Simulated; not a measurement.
# Sr2SiS4: the cell at several levels of theory, part 2 of 2

Plane waves.

### Step 3. Relaxation with r2SCAN

It starts from the cell of step 2.

input.yaml

```yaml
crystal:
  lattice:
    - [6.6492708819, 0.0, 0.013335921]
    - [0.0, 6.6938185164, 0.0]
    - [-2.5827512442, 0.0, 7.8760246143]
  atoms:
    - { symbol: Sr, position: [0.2820155817, 0.75, 0.9511886079] }
    - { symbol: Sr, position: [0.7179844183, 0.25, 0.0488113921] }
    - { symbol: Sr, position: [0.2295395928, 0.75, 0.4313429689] }
    - { symbol: Sr, position: [0.7704604072, 0.25, 0.5686570311] }
    - { symbol: Si, position: [0.72373861, 0.75, 0.7981209404] }
    - { symbol: Si, position: [0.27626139, 0.25, 0.2018790596] }
    - { symbol: S, position: [0.8886294221, 0.75, 0.0630836141] }
    - { symbol: S, position: [0.1113705779, 0.25, 0.9369163859] }
    - { symbol: S, position: [0.918657839, 0.75, 0.6351948812] }
    - { symbol: S, position: [0.081342161, 0.25, 0.3648051188] }
    - { symbol: S, position: [0.5117933493, 0.5017921232, 0.7383578014] }
    - { symbol: S, position: [0.4882066507, 0.0017921232, 0.2616421986] }
    - { symbol: S, position: [0.4882066507, 0.4982078768, 0.2616421986] }
    - { symbol: S, position: [0.5117933493, 0.9982078768, 0.7383578014] }
kpoints:
  mp_grid: { grid: [4, 4, 4] }
hamiltonian:
  xc: r2scan
scf:
  occupations: { method: fermi_dirac, width: 0.02 }
relax:
  f_tol: 0.005
  cell: {}
output:
  write_density: true
  write_potential: true
  elf: true
  volumetric_format: npy
```

Output:

```text
Engine: dft, x86_64-unknown-linux-gnu
Pseudopotentials: kind: paw
Pseudopotential: Sr, paw, valence charge 10, recommended cutoff 500 eV (meta_gga), Sr.paw
Pseudopotential: Si, paw, valence charge 4, recommended cutoff 500 eV (meta_gga), Si.paw
Pseudopotential: S, paw, valence charge 6, recommended cutoff 500 eV (meta_gga), S.paw
Functional definition: r2SCAN
  parameter k0 = 0.174
  parameter k1 = 0.065
  parameter a1 = 4.9479
  exchange = r2scan_x(k0 = k0, k1 = k1, a1 = a1)
  correlation = r2scan_c
Crystal: 14 atoms, lattice volume = 350.785 Å³
Basis set: ecut = 500 eV, 8907 PW (Γ), exchange–correlation on 200×200×256 points (64 copies of the dense FFT grid, shifted against one another)
Bands: 62, of which v1, the nominal top of the filled ones, is band 48 counted from 1 (47 counted from 0)
Symmetry: 4 space group operations
Space group: P21/m (ITA 11), of the structure as read, at distance tolerance 7.1e-5 Å
k-points: 30 of 64
Non-local potential: Sr, projectors of the file, l = 0: 3, l = 1: 2, l = 2: 2
Non-local potential: Si, projectors of the file, l = 0: 2, l = 1: 2, l = 2: 2
Non-local potential: S, projectors of the file, l = 0: 2, l = 1: 2, l = 2: 2
PAW form: soft (Blöchl's): semilocal exchange-correlation on the pseudo side does not see the compensation charge
PAW frozen core: Sr, regenerated for the run's functional (the file was generated under x = pbe(κ = 0.804, μ = 0.2195149727645171), c = pbe(β = 0.06672455060314922))
PAW frozen core: Si, regenerated for the run's functional (the file was generated under x = pbe(κ = 0.804, μ = 0.2195149727645171), c = pbe(β = 0.06672455060314922))
PAW frozen core: S, regenerated for the run's functional (the file was generated under x = pbe(κ = 0.804, μ = 0.2195149727645171), c = pbe(β = 0.06672455060314922))
PAW one-centre angular grid: Sr, 302 points (default); XC on 160 Gauss nodes
PAW one-centre angular grid: Si, 302 points (default); XC on 160 Gauss nodes
PAW one-centre angular grid: S, 302 points (default); XC on 160 Gauss nodes
Initial density: superposition of atomic densities (neutral atoms: chi_scale 0, normalization atom), corrected by the library's trained network
Initial wavefunctions: pseudopotential atomic-orbital guess
Functional: x = r2scan, c = r2scan; τ floored in thin density (d = 2e-4 eV/Å³)
SCF iter   1: F=—  HF=-22770.364809 eV  |F-HF|=—  |Δ(HF+E_count)|=         —  Δρ=4.23e-3  dr2=6.03e-2  dr2_τ=1.23e-1  ethr=1.77e-3  ⟨swp⟩=13.6  Hψ=12937  notcnv=0  defer=1
preconditioner: auto → Resta (q_TF=auto, 2.198 Å⁻¹)  ε∞=3.0  [insulator: Δε(μ)=3.397 eV  Ē_g=13.203 eV  σ=0.020 eV  W_gap=1.00  n_scr=68 (ndim 8)  ℏωp=18.6 eV  f_vac=0.009  D(μ)=0.00/eV (n_scr^D=0)  ε∞_Penn≈3.0]
SCF iter   2: F=—  HF=-22770.599037 eV  |F-HF|=—  |Δ(HF+E_count)|=   2.34e-1  Δρ=2.57e-3  dr2=1.87e-2  dr2_τ=7.25e-4  ethr=6.28e-5  ⟨swp⟩=3.4  Hψ=3734  notcnv=0  defer=300
SCF iter   3: F=—  HF=-22770.594901 eV  |F-HF|=—  |Δ(HF+E_count)|=   4.14e-3  Δρ=3.26e-4  dr2=3.82e-4  dr2_τ=5.29e-5  ethr=1.95e-5  ⟨swp⟩=3.8  Hψ=3081  notcnv=0  defer=300
SCF iter   4: F=—  HF=-22770.595591 eV  |F-HF|=—  |Δ(HF+E_count)|=   6.90e-4  Δρ=9.75e-5  dr2=3.44e-5  dr2_τ=2.58e-6  ethr=3.98e-7  ⟨swp⟩=2.1  Hψ=2588  notcnv=0  defer=300
SCF iter   5: F=—  HF=-22770.594915 eV  |F-HF|=—  |Δ(HF+E_count)|=   6.76e-4  Δρ=2.19e-5  dr2=3.44e-6  dr2_τ=3.06e-7  ethr=3.59e-8  ⟨swp⟩=2.0  Hψ=2826  notcnv=0  defer=300
SCF iter   6: F=—  HF=-22770.594915 eV  |F-HF|=—  |Δ(HF+E_count)|=   3.98e-7  Δρ=7.39e-6  dr2=2.62e-7  dr2_τ=3.54e-8  ethr=3.58e-9  ⟨swp⟩=2.2  Hψ=2838  notcnv=0  defer=300
SCF iter   7: F=-22770.594915 eV  HF=-22770.594915 eV  |F-HF|=6.95e-9  |Δ(HF+E_count)|=   1.22e-7  Δρ=1.60e-6  dr2=1.30e-8  dr2_τ=1.75e-9  ethr=1.04e-10  ⟨swp⟩=10.1  Hψ=14601  notcnv=0
SCF 1 converged in 7 iterations: F = -22770.594915 eV  dr2 = 1.30e-8
relax step   1: F+E_penalty+E_count = -22770.59491516 eV  Δ(F+E_penalty+E_count) = +0.000e0 eV  max|allowed force component| = 1.857e-1 eV/Å  Δτ_max = 0.0000 Å  P = -1.007 GPa  Ω = 350.785 Å³  (7 SCF iters, dr2 threshold 1.00e-7 eV, accepted)
Crystal: 14 atoms, lattice volume = 343.327 Å³
Basis set: ecut = 500 eV, 8667 PW (Γ), exchange–correlation on 200×200×256 points (64 copies of the dense FFT grid, shifted against one another)
Initial density: handed on by an earlier stage of this run
Initial wavefunctions: those handed on with the density
iter 1 solved again at ethr=7.77e-6 eV; its pass at ethr=3.10e-3 eV (dr2=7.46e-3 eV) is discarded
SCF iter   1: F=—  HF=-22770.587944 eV  |F-HF|=—  |Δ(HF+E_count)|=         —  Δρ=1.40e-3  dr2=7.80e-3  dr2_τ=3.70e-2  ethr=7.77e-6  ⟨swp⟩=4.5  Hψ=11244  notcnv=0
preconditioner: auto → Resta (q_TF=auto, 2.206 Å⁻¹)  ε∞=3.0  [insulator: Δε(μ)=3.355 eV  Ē_g=13.256 eV  σ=0.020 eV  W_gap=1.00  n_scr=64 (ndim 8)  ℏωp=18.8 eV  f_vac=0.004  D(μ)=0.00/eV (n_scr^D=0)  ε∞_Penn≈3.0]
SCF iter   2: F=—  HF=-22770.614650 eV  |F-HF|=—  |Δ(HF+E_count)|=   2.67e-2  Δρ=8.21e-4  dr2=2.30e-3  dr2_τ=5.19e-5  ethr=7.77e-6  ⟨swp⟩=3.5  Hψ=4104  notcnv=0
SCF iter   3: F=—  HF=-22770.614985 eV  |F-HF|=—  |Δ(HF+E_count)|=   3.34e-4  Δρ=1.85e-4  dr2=2.26e-4  dr2_τ=1.36e-5  ethr=2.40e-6  ⟨swp⟩=2.3  Hψ=3471  notcnv=0  defer=20
SCF iter   4: F=—  HF=-22770.614359 eV  |F-HF|=—  |Δ(HF+E_count)|=   6.25e-4  Δρ=6.46e-5  dr2=1.57e-5  dr2_τ=1.49e-6  ethr=2.35e-7  ⟨swp⟩=2.0  Hψ=2500  notcnv=0  defer=20
SCF iter   5: F=-22770.614371 eV  HF=-22770.614371 eV  |F-HF|=1.38e-7  |Δ(HF+E_count)|=   1.17e-5  Δρ=1.49e-5  dr2=1.17e-6  dr2_τ=1.29e-7  ethr=1.46e-9  ⟨swp⟩=11.0  Hψ=16164  notcnv=0
SCF 2 converged in 5 iterations: F = -22770.614371 eV  dr2 = 1.17e-6
relax step   2: F+E_penalty+E_count = -22770.61437109 eV  Δ(F+E_penalty+E_count) = -1.946e-2 eV  max|allowed force component| = 8.561e-2 eV/Å  Δτ_max = 0.0178 Å  P = +0.072 GPa  Ω = 343.327 Å³  energy of the carried Pulay correction = +7.924e-4 eV  (5 SCF iters, dr2 threshold 1.40e-6 eV, accepted)
Crystal: 14 atoms, lattice volume = 345.127 Å³
Basis set: ecut = 500 eV, 8737 PW (Γ), exchange–correlation on 200×200×256 points (64 copies of the dense FFT grid, shifted against one another)
iter 1 solved again at ethr=2.34e-6 eV; its pass at ethr=3.10e-3 eV (dr2=2.24e-3 eV) is discarded
SCF iter   1: F=—  HF=-22770.608801 eV  |F-HF|=—  |Δ(HF+E_count)|=         —  Δρ=8.81e-4  dr2=2.32e-3  dr2_τ=1.65e-2  ethr=2.34e-6  ⟨swp⟩=3.9  Hψ=11060  notcnv=0
preconditioner: auto → Resta (q_TF=auto, 2.204 Å⁻¹)  ε∞=3.0  [insulator: Δε(μ)=3.396 eV  Ē_g=13.242 eV  σ=0.020 eV  W_gap=1.00  n_scr=64 (ndim 8)  ℏωp=18.8 eV  f_vac=0.007  D(μ)=0.00/eV (n_scr^D=0)  ε∞_Penn≈3.0]
SCF iter   2: F=—  HF=-22770.616323 eV  |F-HF|=—  |Δ(HF+E_count)|=   7.52e-3  Δρ=4.86e-4  dr2=5.61e-4  dr2_τ=2.01e-5  ethr=2.34e-6  ⟨swp⟩=2.0  Hψ=3702  notcnv=0
SCF iter   3: F=—  HF=-22770.615918 eV  |F-HF|=—  |Δ(HF+E_count)|=   4.05e-4  Δρ=8.57e-5  dr2=2.08e-5  dr2_τ=2.92e-6  ethr=5.85e-7  ⟨swp⟩=2.6  Hψ=3273  notcnv=0
SCF iter   4: F=—  HF=-22770.616181 eV  |F-HF|=—  |Δ(HF+E_count)|=   2.62e-4  Δρ=2.37e-5  dr2=1.75e-6  dr2_τ=1.65e-7  ethr=2.17e-8  ⟨swp⟩=2.1  Hψ=3032  notcnv=0
SCF iter   5: F=-22770.616182 eV  HF=-22770.616182 eV  |F-HF|=2.26e-8  |Δ(HF+E_count)|=   1.35e-6  Δρ=5.80e-6  dr2=1.76e-7  dr2_τ=1.60e-8  ethr=4.77e-10  ⟨swp⟩=11.1  Hψ=14840  notcnv=0
SCF 3 converged in 5 iterations: F = -22770.616182 eV  dr2 = 1.76e-7
relax step   3: F+E_penalty+E_count = -22770.61618205 eV  Δ(F+E_penalty+E_count) = -1.811e-3 eV  max|allowed force component| = 3.942e-2 eV/Å  Δτ_max = 0.0159 Å  P = +0.058 GPa  Ω = 345.127 Å³  energy of the carried Pulay correction = +5.996e-4 eV  (5 SCF iters, dr2 threshold 4.58e-7 eV, accepted)
[... 10 lines left out ...]
relax step   4: F+E_penalty+E_count = -22770.61667664 eV  Δ(F+E_penalty+E_count) = -4.946e-4 eV  max|allowed force component| = 2.034e-2 eV/Å  Δτ_max = 0.0135 Å  P = -0.013 GPa  Ω = 344.920 Å³  energy of the carried Pulay correction = +6.218e-4 eV  (5 SCF iters, dr2 threshold 9.71e-8 eV, accepted)
[... 9 lines left out ...]
relax step   5: F+E_penalty+E_count = -22770.61698691 eV  Δ(F+E_penalty+E_count) = -3.103e-4 eV  max|allowed force component| = 2.504e-2 eV/Å  Δτ_max = 0.0068 Å  P = -0.004 GPa  Ω = 344.920 Å³  energy of the carried Pulay correction = +6.217e-4 eV  (5 SCF iters, dr2 threshold 2.59e-8 eV, accepted)
[... 8 lines left out ...]
relax step   6: F+E_penalty+E_count = -22770.61709650 eV  Δ(F+E_penalty+E_count) = -1.096e-4 eV  max|allowed force component| = 5.163e-3 eV/Å  Δτ_max = 0.0018 Å  P = -0.001 GPa  Ω = 344.876 Å³  energy of the carried Pulay correction = +6.264e-4 eV  (5 SCF iters, dr2 threshold 3.92e-8 eV, accepted)
[... 8 lines left out ...]
relax step   7: F+E_penalty+E_count = -22770.61709615 eV  Δ(F+E_penalty+E_count) = +3.467e-7 eV  max|allowed force component| = 4.497e-3 eV/Å  Δτ_max = 0.0013 Å  P = +0.001 GPa  Ω = 344.890 Å³  energy of the carried Pulay correction = +6.249e-4 eV  (5 SCF iters, dr2 threshold 1.67e-9 eV, accepted)
Initial wavefunctions: pseudopotential atomic-orbital guess (no wavefunctions were taken with the density)
iter 1 solved again at ethr=6.71e-7 eV; its pass at ethr=3.10e-3 eV (dr2=6.44e-4 eV) is discarded
SCF iter   1: F=—  HF=-22770.617125 eV  |F-HF|=—  |Δ(HF+E_count)|=         —  Δρ=1.62e-5  dr2=1.05e-7  dr2_τ=5.96e-7  ethr=6.71e-7  ⟨swp⟩=4.3  Hψ=17951  notcnv=0
eigensolver tolerance schedule: the retry pair's looser diagonalisation over-reported the residual by 6103.50 of it (diagonalisation noise at an unbounded share of the residual, at the tolerance the schedule requests for it); recorded, not acted on — ethr = c·dr2/N_el stays at c = 1.0e-1
preconditioner: auto → Resta (q_TF=auto, 2.205 Å⁻¹)  ε∞=3.0  [insulator: Δε(μ)=3.402 eV  Ē_g=13.244 eV  σ=0.020 eV  W_gap=1.00  n_scr=64 (ndim 8)  ℏωp=18.8 eV  f_vac=0.007  D(μ)=0.00/eV (n_scr^D=0)  ε∞_Penn≈3.0]
SCF iter   2: F=—  HF=-22770.616483 eV  |F-HF|=—  |Δ(HF+E_count)|=   6.42e-4  Δρ=8.15e-6  dr2=2.83e-8  dr2_τ=4.15e-8  ethr=1.10e-10  ⟨swp⟩=4.0  Hψ=5140  notcnv=0
SCF iter   3: F=—  HF=-22770.616483 eV  |F-HF|=—  |Δ(HF+E_count)|=   1.24e-7  Δρ=2.86e-6  dr2=3.09e-9  dr2_τ=7.11e-9  ethr=2.95e-11  ⟨swp⟩=2.0  Hψ=3300  notcnv=0
SCF iter   4: F=—  HF=-22770.616483 eV  |F-HF|=—  |Δ(HF+E_count)|=   1.69e-8  Δρ=3.90e-7  dr2=4.27e-10  dr2_τ=1.43e-10  ethr=3.22e-12  ⟨swp⟩=2.0  Hψ=3300  notcnv=0
SCF iter   5: F=-22770.616483 eV  HF=-22770.616483 eV  |F-HF|=5.46e-11  |Δ(HF+E_count)|=  5.24e-10  Δρ=1.25e-7  dr2=7.34e-11  dr2_τ=8.34e-12  ethr=1.00e-12  ⟨swp⟩=10.7  Hψ=11443  notcnv=0
SCF 8 converged in 5 iterations: F = -22770.616483 eV  dr2 = 7.34e-11
relax step   8: F+E_penalty+E_count = -22770.61648297 eV  Δ(F+E_penalty+E_count) = +6.132e-4 eV  max|allowed force component| = 4.490e-3 eV/Å  Δτ_max = 0.0000 Å  P = +0.001 GPa  Ω = 344.890 Å³  stress off target by 4.09e-3 GPa  SCF on the basis re-selected at this cell (its energy is not comparable with the rows above)  (5 SCF iters)
basis re-selected at this cell: Δ(F+E_penalty+E_count) = +6.132e-4 eV, ΔP = -0.000 GPa vs the last step (what re-selecting the basis moved, of the pressure what is left beyond the Pulay correction that the steps carried, after the strain that the cell walked since its last selection, with what the two solves' SCF thresholds leave and, on support functions, any second-order correction that the steps lacked; it is no measure of the basis error at this ecutwfc). This SCF's stress stands 4.09e-3 GPa from its target on what of the cell is left free (relax.cell.stress_tol is 5.00e-2 GPa) and its largest allowed force component is 4.49e-3 eV/Å (relax.f_tol is 5.00e-3 eV/Å): within both
SCF converged after 5 iterations
Free energy (F): -22770.616483 eV
Harris-Foulkes:  -22770.616483 eV  (|F-HF|=5.46e-11)
Internal energy: -22770.616483 eV  (E = F + TS)
E sigma→0 (E₀):  -22770.616483 eV
Fermi energy:    6.999940 eV
--- Per-component energies (eV) ---
  E_band       = -477.726730
  E_kinetic    = 1928.917850
  E_local      = -3751.476106  (includes V_loc(G=0)·N_el)
  E_nonlocal   = 1076.605142
  E_hartree    = 990.606856
  E_xc         = -1500.222785
  E_vxc        = -1579.216349  (∫ρ·V_xc dr)
  E_paw        = -16777.476385  (= ΣΔE_a)
  E_vpaw       = -212.037427  (= ΣTr[D̂ρ^β])
  E_aug_tail   = 0.000013  (compensation charges beyond the density's cutoff)
  E_vtau       = 78.266262  (kinetic-family band-sum trace: ∫τ·v_τ [+ j·A + Jᵃ·Aᵃ] dr)
  E_ewald      = -4735.955922
  E_core_change = -1.615146  (= ΣΔE_core)
  E_smearing   = -0.000000  (= −TS)
  E_closure    = -0.000000  (closes the sum)
  Σ components = -22770.616483   (vs F -22770.616483, Δ=0.00e0)
--- Forces (eV/Å), atoms counted from 1 ---
  atom   1  Sr     0.00207466    -0.00000000     0.00137220
  atom   2  Sr    -0.00207466     0.00000000    -0.00137220
  atom   3  Sr    -0.00013103    -0.00000000    -0.00137553
  atom   4  Sr     0.00013103     0.00000000     0.00137553
  atom   5  Si     0.00115044     0.00000000     0.00449021
  atom   6  Si    -0.00115044     0.00000000    -0.00449021
  atom   7  S      0.00007736     0.00000000    -0.00041022
  atom   8  S     -0.00007736    -0.00000000     0.00041022
  atom   9  S     -0.00032715     0.00000000    -0.00209441
  atom  10  S      0.00032715    -0.00000000     0.00209441
  atom  11  S     -0.00089824    -0.00043332    -0.00112215
  atom  12  S      0.00089824    -0.00043332     0.00112215
  atom  13  S      0.00089824     0.00043332     0.00112215
  atom  14  S     -0.00089824     0.00043332    -0.00112215
  max |Σ_I F_I| component: 2.17e-19 eV/Å
--- Stress (GPa, compression-positive) ---
        0.001336       0.000000       0.001533
        0.000000      -0.002030       0.000000
        0.001534       0.000000       0.003240
  P = ⅓ Tr σ = 0.0008 GPa (0.008 kbar)
--- Band table (eV; the first three rows and the last of 30) ---
  k-point 0: bands = ["-30.1653", "-30.1631", "-29.6357", "-29.6301", "-11.6601", "-11.6389", "-11.5984", "-11.5729", "-11.5716", "-11.5147", "-11.1611", "-11.1295", "-11.1144", "-11.0874", "-11.0543", "-11.0272", "-8.4858", "-8.0773", "-6.6816", "-6.5564", "-6.4582", "-6.4408", "-6.4225", "-6.4170", "-1.2305", "-0.8305", "1.0291", "1.4223", "1.6365", "1.7031", "1.9619", "2.1960", "2.5417", "3.0698", "3.1281", "3.5220", "3.5452", "3.6375", "3.8031", "4.1885", "4.3908", "4.4908", "4.5575", "4.7885", "4.7920", "4.9688", "5.0829", "5.2930", "9.1991", "9.4474", "9.5478", "9.7864", "9.9142", "9.9533", "10.0736", "10.5496", "10.6304", "10.7481", "10.7767", "11.1302", "11.4159", "11.5393"]
  k-point 1: bands = ["-30.1653", "-30.1631", "-29.6357", "-29.6301", "-11.6477", "-11.6355", "-11.5904", "-11.5714", "-11.5712", "-11.5148", "-11.1646", "-11.1357", "-11.1313", "-11.0889", "-11.0642", "-11.0272", "-8.4159", "-8.1159", "-6.6581", "-6.5651", "-6.4870", "-6.4598", "-6.4497", "-6.3971", "-1.1703", "-0.8799", "1.1312", "1.4530", "1.6289", "1.7095", "1.9391", "2.2477", "2.6593", "3.1530", "3.1933", "3.3691", "3.5196", "3.6507", "3.8945", "4.1025", "4.1210", "4.4035", "4.6018", "4.6107", "4.7844", "4.9819", "5.0215", "5.2318", "9.2805", "9.5366", "9.6181", "9.8089", "10.0910", "10.2078", "10.3243", "10.6005", "10.8243", "10.8309", "10.8680", "11.0072", "11.2760", "11.5507"]
  k-point 2: bands = ["-30.1653", "-30.1631", "-29.6357", "-29.6301", "-11.6379", "-11.6286", "-11.5819", "-11.5707", "-11.5698", "-11.5149", "-11.1675", "-11.1596", "-11.1330", "-11.0893", "-11.0747", "-11.0273", "-8.3009", "-8.2000", "-6.6164", "-6.5829", "-6.5152", "-6.4865", "-6.4707", "-6.3854", "-1.0385", "-1.0033", "1.3203", "1.3926", "1.5451", "1.8257", "1.9218", "2.2954", "2.8980", "3.0625", "3.2627", "3.3276", "3.5528", "3.5715", "3.8235", "3.9928", "3.9966", "4.2655", "4.6112", "4.6689", "4.6813", "4.8449", "5.0399", "5.1953", "9.3511", "9.5984", "9.6619", "9.8050", "10.2607", "10.2706", "10.5606", "10.6165", "10.8902", "11.1806", "11.2677", "11.3170", "11.4758", "11.5241"]
  k-point 29: bands = ["-30.1642", "-30.1642", "-29.6329", "-29.6329", "-11.6296", "-11.6296", "-11.5998", "-11.5998", "-11.5314", "-11.5314", "-11.2018", "-11.2018", "-11.1083", "-11.1083", "-11.0452", "-11.0452", "-8.0868", "-8.0868", "-6.6709", "-6.6709", "-6.5677", "-6.5677", "-6.4565", "-6.4565", "-0.5779", "-0.5779", "1.2790", "1.2790", "1.7052", "1.7052", "1.9046", "1.9046", "2.8491", "2.8491", "3.3987", "3.3987", "3.4724", "3.4724", "3.6827", "3.6827", "4.2448", "4.2448", "4.5046", "4.5046", "4.5916", "4.5916", "4.7001", "4.7001", "10.0003", "10.0003", "10.0954", "10.0954", "10.3766", "10.3766", "10.6498", "10.6498", "11.0532", "11.0532", "11.3377", "11.3377", "11.4421", "11.4421"]
--- Relaxed structure (7 steps of the walk, 7 accepted, 1 SCFs on fresh bases) ---
  F+E_penalty+E_count = -22770.61648297 eV   max|allowed force component| = 4.490e-3 eV/Å   (the final SCF, on the basis selected at the relaxed cell)
  cell:  # Å, volume = 344.8902 Å³
    - [6.602201185943248, -3.3609871032715016e-18, -0.0018006192658905767]
    - [-3.369589714415304e-18, 6.659347952257005, -6.937873525867627e-18]
    - [-2.582335297119012, -6.8630558956341614e-18, 7.8451161583258]
  atoms:
    - { symbol: Sr, position: [0.283833774590716, 0.7499999999999999, 0.9517621606643479] }
    - { symbol: Sr, position: [0.716166225409284, 0.24999999999999994, 0.048237839335652115] }
    - { symbol: Sr, position: [0.22507888326872727, 0.7499999999999999, 0.4294139455652946] }
    - { symbol: Sr, position: [0.7749211167312727, 0.24999999999999994, 0.5705860544347053] }
    - { symbol: Si, position: [0.7211501099569598, 0.7499999999999999, 0.7967503037829557] }
    - { symbol: Si, position: [0.27884989004303995, 0.24999999999999994, 0.20324969621704422] }
    - { symbol: S, position: [0.8865334535355626, 0.7499999999999999, 0.06189187846031108] }
    - { symbol: S, position: [0.11346654646443732, 0.24999999999999994, 0.9381081215396889] }
    - { symbol: S, position: [0.9172440432567641, 0.7499999999999999, 0.6355429600926525] }
    - { symbol: S, position: [0.08275595674323578, 0.24999999999999994, 0.36445703990734735] }
    - { symbol: S, position: [0.5101120116797346, 0.5016423469468677, 0.7371061558634803] }
    - { symbol: S, position: [0.48988798832026526, 0.0016423469468677752, 0.2628938441365197] }
    - { symbol: S, position: [0.48988798832026526, 0.49835765305313207, 0.2628938441365197] }
    - { symbol: S, position: [0.5101120116797346, 0.9983576530531318, 0.7371061558634803] }
```

Run time: 26 s. Hardware: 1 × NVIDIA H100 80GB HBM3 with 2 threads of AMD EPYC 7R13 (Zen 3), shared host; peak host memory 1.6 GiB.

The steps:

```tsv
step	energy change (meV/atom)	largest force (eV/Å)	pressure (GPa)	volume (Å³/atom)
1	0.0	0.1857	-1.01	25.056
2	-1.4	0.0856	0.07	24.523
3	-1.5	0.0394	0.06	24.652
4	-1.6	0.0203	-0.01	24.637
5	-1.6	0.0250	0.00	24.637
6	-1.6	0.0052	0.00	24.634
7	-1.6	0.0045	0.00	24.635
8	-1.5	0.0045	0.00	24.635
```

The table lists every geometry solved, with passes on a fresh basis, whose energies don't compare exactly with the rows above.

|  | before | after | change |
| --- | --- | --- | --- |
| a (Å) | 6.649 | 6.602 | -0.71 % |
| b (Å) | 6.694 | 6.659 | -0.51 % |
| c (Å) | 8.289 | 8.259 | -0.36 % |
| β (°) | 108.041 | 108.235 | +0.18 % |
| volume (Å³/atom) | 25.056 | 24.635 | -1.68 % |
| shortest distance (Å) | 2.129 | 2.119 | -0.49 % |
| space group | P2_1/m | P2_1/m | same |

### Step 4. Results

The summary covers parts 1 to 2.

```
 level  a (Å)  b (Å)  c (Å)    β (°)  volume (Å³/atom)  space group  SCF geometries
   PBE  6.649  6.694  8.289  108.041            25.056       P2_1/m               8
r2SCAN  6.602  6.659  8.259  108.235            24.635       P2_1/m               8
```

In words: From the start to the first minimum the volume moved by +1.6 %. The volume runs from r2SCAN (least) to PBE (most), a spread of 1.7 %, or 0.6 % in length if all axes shared it alike.
